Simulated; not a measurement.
# AsCl₃GaH₃: single points with varied inputs

Aim: run AsCl₃GaH₃ under a spread of inputs, and see what each costs and gives.

Program: an electronic-structure code, Gaussian basis. Level of theory: the settings change from run to run. These are calculated values, not measurements.

### Step 1. The relaxed structure

The structure was relaxed beforehand with PBE0-D4 in a triple-zeta def2 set.

SMILES `[Cl][Ga-]([Cl])([Cl])[AsH3+]`, 8 atoms, charge 0, spin multiplicity 1.

Atoms are counted from 1 here; the program's logs count them from 0.

Bond lengths: Cl1–Ga2 2.150 Å, Ga2–Cl3 2.150 Å, Ga2–Cl4 2.150 Å, Ga2–As5 2.608 Å, As5–H6 1.504 Å, As5–H7 1.504 Å, As5–H8 1.504 Å. Angles: Cl1–Ga2–Cl3 117.0°, Cl1–Ga2–Cl4 117.0°, Cl1–Ga2–As5 100.3°, Cl3–Ga2–Cl4 116.9°, Cl3–Ga2–As5 100.0°, Cl4–Ga2–As5 100.2°, Ga2–As5–H6 118.4°, Ga2–As5–H7 118.1°, Ga2–As5–H8 118.3°, H6–As5–H7 99.4°, H6–As5–H8 99.4°, H7–As5–H8 99.4°.

### Step 2. CAM-B3LYP/def2-TZVP

Options: D3(BJ) dispersion.

Input file in.yaml:

```yaml
crystal:
  periodic: [false, false, false]
  atoms:
    - {symbol: Cl, position_ang: [-0.562334, -1.963931, 1.891773]}
    - {symbol: Ga, position_ang: [0.446564, -1.364392, 0.090323]}
    - {symbol: Cl, position_ang: [2.572355, -1.065585, 0.216914]}
    - {symbol: Cl, position_ang: [-0.319377, -2.142784, -1.761879]}
    - {symbol: As, position_ang: [-0.350047, 1.112392, -0.086344]}
    - {symbol: H, position_ang: [-1.278744, 1.642638, 0.970688]}
    - {symbol: H, position_ang: [0.693866, 2.194300, -0.062632]}
    - {symbol: H, position_ang: [-1.110085, 1.530162, -1.314645]}
basis:
  gaussian: {orbitals: def2-TZVP}
hamiltonian: {xc: {name: CAM-B3LYP}, dispersion: d3bj}
output: {forces: true}
```

On the command line:

```sh
$ dft run in.yaml --threads 4 --pin off --events-out ev --progress --plain --max-ram 11315MiB
```

The program printed (excerpt; [...] marks lines left out):

```text
Functional definition: CAM-B3LYP
  name "CAM-B3LYP"
  cite "Yanai, Tew & Handy, Chem. Phys. Lett. 393, 51 (2004) doi:10.1016/j.cplett.2004.06.011"
  cite "Iikura, Tsuneda, Yanai & Hirao, J. Chem. Phys. 115, 3540 (2001) doi:10.1063/1.1383587"
  cite "Becke, Phys. Rev. A 38, 3098 (1988) doi:10.1103/PhysRevA.38.3098"
  cite "Lee, Yang & Parr, Phys. Rev. B 37, 785 (1988) doi:10.1103/PhysRevB.37.785"
  cite "Vosko, Wilk & Nusair, Can. J. Phys. 58, 1200 (1980) doi:10.1139/p80-159"
[...]
  # Exact exchange under (alpha + beta erf(omega r))/r, Becke's under what is left of 1/r.
[...]
1733 factors; their error is unknown
347 factors; integrals over basis functions are off by at most 1.1e-5 eV
[...]
mean field -150849.71538989 eV, -5543.6247909688 hartree, gradient 1.6e-5 eV, S^2 0.000000; 0 other end points of the search recorded, 0 dependent functions left out
[...]
reference -150849.71554330 eV, -5543.6247966065 hartree; 59, 59 occupied and 166, 166 virtual orbitals, 1733 factors
Total energy: -150850.01138839 eV, -5543.6356687133 hartree
Atom 0 at    -0.562334    -1.963931     1.891773 Å, force     0.005994    -0.009649    -0.003699 eV/Å
Atom 1 at     0.446564    -1.364392     0.090323 Å, force     0.005355    -0.010191    -0.000025 eV/Å
Atom 2 at     2.572355    -1.065585     0.216914 Å, force    -0.002456    -0.014261     0.000605 eV/Å
Atom 3 at    -0.319377    -2.142784    -1.761879 Å, force     0.005514    -0.009972     0.006224 eV/Å
Atom 4 at    -0.350047     1.112392    -0.086344 Å, force    -0.060040     0.193737    -0.014665 eV/Å
Atom 5 at    -1.278744     1.642638     0.970688 Å, force     0.057482    -0.042363    -0.061621 eV/Å
Atom 6 at     0.693866     2.194300    -0.062632 Å, force    -0.059324    -0.072626    -0.000262 eV/Å
Atom 7 at    -1.110085     1.530162    -1.314645 Å, force     0.047476    -0.034676     0.073444 eV/Å
Dipole moment:    -0.368465     1.141843    -0.081101 e Å
```

Run time: 8.5 s. Hardware: 4 threads of Arm Neoverse V1, shared host; peak memory 1.2 GiB.

Largest force 0.203 eV/Å, dipole 5.78 D.

### Step 3. LC-wPBE/def2-TZVP

Edit in.yaml of step 2 so:

```diff
@@ -13,3 +13,3 @@
   gaussian: {orbitals: def2-TZVP}
-hamiltonian: {xc: {name: CAM-B3LYP}, dispersion: d3bj}
+hamiltonian: {xc: {name: LC-wPBE}}
 output: {forces: true}
```

Same command.

The program printed (excerpt; [...] marks lines left out):

```text
Functional definition: LC-wPBE
  name "LC-wPBE"
  cite "Vydrov & Scuseria, J. Chem. Phys. 125, 234109 (2006) doi:10.1063/1.2409292"
  cite "Heyd & Scuseria, J. Chem. Phys. 120, 7274 (2004) doi:10.1063/1.1668634"
  cite "Ernzerhof & Perdew, J. Chem. Phys. 109, 3313 (1998) doi:10.1063/1.476928"
  cite "Perdew, Burke & Ernzerhof, Phys. Rev. Lett. 77, 3865 (1996) doi:10.1103/PhysRevLett.77.3865"
  parent pbe
[...]
1641 factors; their error is unknown
410 factors; integrals over basis functions are off by at most 4.0e-5 eV
[...]
mean field -150816.96678315 eV, -5542.4213018691 hartree, gradient 2.1e-5 eV, S^2 0.000000; 0 other end points of the search recorded, 0 dependent functions left out
[...]
reference -150816.96678316 eV, -5542.4213018694 hartree; 59, 59 occupied and 166, 166 virtual orbitals, 1641 factors
Total energy: -150816.96678316 eV, -5542.4213018694 hartree
Atom 0 at    -0.562334    -1.963931     1.891773 Å, force     0.146750     0.073048    -0.254499 eV/Å
Atom 1 at     0.446564    -1.364392     0.090323 Å, force    -0.003237     0.016683    -0.001937 eV/Å
Atom 2 at     2.572355    -1.065585     0.216914 Å, force    -0.298002    -0.056691    -0.017045 eV/Å
Atom 3 at    -0.319377    -2.142784    -1.761879 Å, force     0.112567     0.097536     0.264121 eV/Å
Atom 4 at    -0.350047     1.112392    -0.086344 Å, force    -0.077745     0.251856    -0.019102 eV/Å
Atom 5 at    -1.278744     1.642638     0.970688 Å, force     0.135600    -0.109174    -0.138745 eV/Å
Atom 6 at     0.693866     2.194300    -0.062632 Å, force    -0.128792    -0.180315    -0.000083 eV/Å
Atom 7 at    -1.110085     1.530162    -1.314645 Å, force     0.112860    -0.092942     0.167290 eV/Å
Dipole moment:    -0.381106     1.181192    -0.083910 e Å
```

It took 4.8 s on 4 threads of Arm Neoverse V1, shared host; peak memory 0.56 GiB.

Largest force 0.304 eV/Å, dipole 5.98 D.

### Step 4. wB97/cc-pVTZ

This run has density fitting with cc-pVTZ-jkfit.

Edit in.yaml of step 3 so:

```diff
@@ -12,4 +12,3 @@
 basis:
-  gaussian: {orbitals: def2-TZVP}
-hamiltonian: {xc: {name: LC-wPBE}}
-output: {forces: true}
+  gaussian: {orbitals: cc-pVTZ, fitting: {mean_field: cc-pVTZ-jkfit}}
+hamiltonian: {xc: {name: wB97}}
```

The command is unchanged.

The program printed (excerpt; [...] marks lines left out):

```text
Functional definition: wB97
  name "wB97"
  cite "Chai & Head-Gordon, J. Chem. Phys. 128, 084106 (2008) doi:10.1063/1.2834918"
  cite "Becke, J. Chem. Phys. 107, 8554 (1997) doi:10.1063/1.475007"
[...]
  # The coefficients of nought are those of the uniform gas.
[...]
      + integral(e_c_pw_opposite_spin*poly(b97_u_opposite, 1, cos1, cos2, cos3, cos4))
867 factors; integrals over basis functions are off by at most 7.2e-1 eV
867 factors; integrals over basis functions are off by at most 3.9e-5 eV
[...]
mean field -150852.88464601 eV, -5543.7412589830 hartree, gradient 1.7e-5 eV, S^2 0.000000; 0 other end points of the search recorded, 0 dependent functions left out
reference -150852.88463418 eV, -5543.7412585485 hartree; 59, 59 occupied and 171, 171 virtual orbitals, 867 factors
Total energy: -150852.88463418 eV, -5543.7412585485 hartree
```

Wall time 9.5 s (4 threads of Arm Neoverse V1, shared host); peak memory 0.9 GiB.

### Step 5. r2SCAN0/cc-pVTZ-DK

Options: unrestricted orbitals, atoms shaken by 0.15 Å, D4 dispersion, the search for lower states set to full.

Input file in.yaml:

```yaml
crystal:
  periodic: [false, false, false]
  atoms:
    - {symbol: Cl, position_ang: [-0.408531, -1.966611, 1.643609]}
    - {symbol: Ga, position_ang: [0.527354, -1.650315, 0.284718]}
    - {symbol: Cl, position_ang: [2.440770, -1.117650, 0.160043]}
    - {symbol: Cl, position_ang: [-0.597570, -2.352851, -1.485626]}
    - {symbol: As, position_ang: [-0.481110, 1.089958, -0.006690]}
    - {symbol: H, position_ang: [-1.443474, 1.716236, 0.993120]}
    - {symbol: H, position_ang: [0.547132, 2.193263, 0.034820]}
    - {symbol: H, position_ang: [-1.026327, 1.983912, -1.450280]}
basis:
  gaussian: {orbitals: cc-pVTZ-DK}
magnetization: {spin_polarized: true, initial_magnetization: 0}
hamiltonian: {xc: {name: r2SCAN0}, dispersion: d4}
scf: {lower_state_search: full}
output: {forces: true}
```

The command is unchanged.

The program printed (excerpt; [...] marks lines left out):

```text
Functional definition: r2SCAN0
  name "r2SCAN0"
  cite "Bursch, Neugebauer, Ehlert & Grimme, J. Chem. Phys. 156, 134105 (2022) doi:10.1063/5.0086040"
  cite "Furness, Kaplan, Ning, Perdew & Sun, J. Phys. Chem. Lett. 11, 8208 (2020) doi:10.1021/acs.jpclett.0c02405"
  cite "Furness, Kaplan, Ning, Perdew & Sun, J. Phys. Chem. Lett. 11, 9248 (2020) doi:10.1021/acs.jpclett.0c03077"
  parent r2scan
[...]
1391 factors; integrals over basis functions are off by at most 1.0e-3 eV
[...]
mean field -152143.67566860 eV, -5591.1769541336 hartree, gradient 8.9e-6 eV, S^2 0.000000; 0 other end points of the search recorded, 0 dependent functions left out
[...]
reference -152143.67568044 eV, -5591.1769545690 hartree; 59, 59 occupied and 171, 171 virtual orbitals, 1391 factors
Total energy: -152143.77108670 eV, -5591.1804606842 hartree
Relativity: scalar
Atom 0 at    -0.408531    -1.966611     1.643609 Å, force   -11.242132    -4.014861    17.275571 eV/Å
Atom 1 at     0.527354    -1.650315     0.284718 Å, force     7.737218     2.943019   -16.875156 eV/Å
Atom 2 at     2.440770    -1.117650     0.160043 Å, force     2.817995     0.676796    -0.352608 eV/Å
Atom 3 at    -0.597570    -2.352851    -1.485626 Å, force     0.637711     0.186390     0.033215 eV/Å
Atom 4 at    -0.481110     1.089958    -0.006690 Å, force    -0.723978     2.097213    -2.565980 eV/Å
Atom 5 at    -1.443474     1.716236     0.993120 Å, force     0.204198    -0.011761    -0.331342 eV/Å
Atom 6 at     0.547132     2.193263     0.034820 Å, force     0.082918    -0.171160     0.476246 eV/Å
Atom 7 at    -1.026327     1.983912    -1.450280 Å, force     0.486071    -1.705637     2.340054 eV/Å
Dipole moment:    -0.055945     0.533760     0.456685 e Å
```

Run time: 24 s. Hardware: 4 threads of Arm Neoverse V1, shared host; peak memory 1.2 GiB.

Largest force 20.999 eV/Å, dipole 3.38 D, ⟨S²⟩ 0.000.

### Step 6. r2SCANh/def2-TZVPD

Options: a grid of angular degree 47, a point charge of 2.00 e beside it, D3(BJ) dispersion.

Input file in.yaml:

```yaml
crystal:
  periodic: [false, false, false]
  atoms:
    - {symbol: Cl, position_ang: [-0.562334, -1.963931, 1.891773]}
    - {symbol: Ga, position_ang: [0.446564, -1.364392, 0.090323]}
    - {symbol: Cl, position_ang: [2.572355, -1.065585, 0.216914]}
    - {symbol: Cl, position_ang: [-0.319377, -2.142784, -1.761879]}
    - {symbol: As, position_ang: [-0.350047, 1.112392, -0.086344]}
    - {symbol: H, position_ang: [-1.278744, 1.642638, 0.970688]}
    - {symbol: H, position_ang: [0.693866, 2.194300, -0.062632]}
    - {symbol: H, position_ang: [-1.110085, 1.530162, -1.314645]}
basis:
  gaussian: {orbitals: def2-TZVPD, final_grid: {core_spheres: 20, valence_spheres: 16, degree: 47}, point_charges: [{charge: 2.00, position_ang: [6.264, 0.555, -0.348]}]}
hamiltonian: {xc: {name: r2SCANh}, dispersion: d3bj}
output: {forces: true}
```

Launched as before.

The program printed (excerpt; [...] marks lines left out):

```text
Warning: the engine holds no damping parameters fitted to this dispersion correction and functional, so the run takes those fitted to r2scanh beside the three-body term, which d3bj leaves out (hamiltonian.dispersion, under Limitations)
Functional definition: r2SCANh
  name "r2SCANh"
  cite "Bursch, Neugebauer, Ehlert & Grimme, J. Chem. Phys. 156, 134105 (2022) doi:10.1063/5.0086040"
  cite "Furness, Kaplan, Ning, Perdew & Sun, J. Phys. Chem. Lett. 11, 8208 (2020) doi:10.1021/acs.jpclett.0c02405"
  cite "Furness, Kaplan, Ning, Perdew & Sun, J. Phys. Chem. Lett. 11, 9248 (2020) doi:10.1021/acs.jpclett.0c03077"
  parent r2scan
[...]
1815 factors; their error is unknown
[...]
mean field -150839.65848810 eV, -5543.2552066450 hartree, gradient 1.1e-5 eV, S^2 0.000000; 4 other end points of the search recorded, 0 dependent functions left out
[...]
reference -150839.65851454 eV, -5543.2552076168 hartree; 59, 59 occupied and 214, 214 virtual orbitals, 1815 factors
Total energy: -150839.75420499 eV, -5543.2587241757 hartree
Atom 0 at    -0.562334    -1.963931     1.891773 Å, force     0.431777     0.085202    -0.292699 eV/Å
Atom 1 at     0.446564    -1.364392     0.090323 Å, force    -1.811308    -0.054484    -0.125677 eV/Å
Atom 2 at     2.572355    -1.065585     0.216914 Å, force     1.905613     0.392964    -0.001744 eV/Å
Atom 3 at    -0.319377    -2.142784    -1.761879 Å, force     0.379206     0.115688     0.291925 eV/Å
Atom 4 at    -0.350047     1.112392    -0.086344 Å, force    -0.227544     0.137516    -0.009503 eV/Å
Atom 5 at    -1.278744     1.642638     0.970688 Å, force     0.108893    -0.106736    -0.029485 eV/Å
Atom 6 at     0.693866     2.194300    -0.062632 Å, force    -0.024703    -0.026455     0.003031 eV/Å
Atom 7 at    -1.110085     1.530162    -1.314645 Å, force     0.096677    -0.102685     0.052220 eV/Å
Dipole moment:    -1.715465     0.827175     0.009750 e Å
```

Wall time 36 s (4 threads of Arm Neoverse V1, shared host); peak memory 1.5 GiB.

Largest force 1.946 eV/Å, dipole 9.15 D.

(Continued in part 2 of 2.)
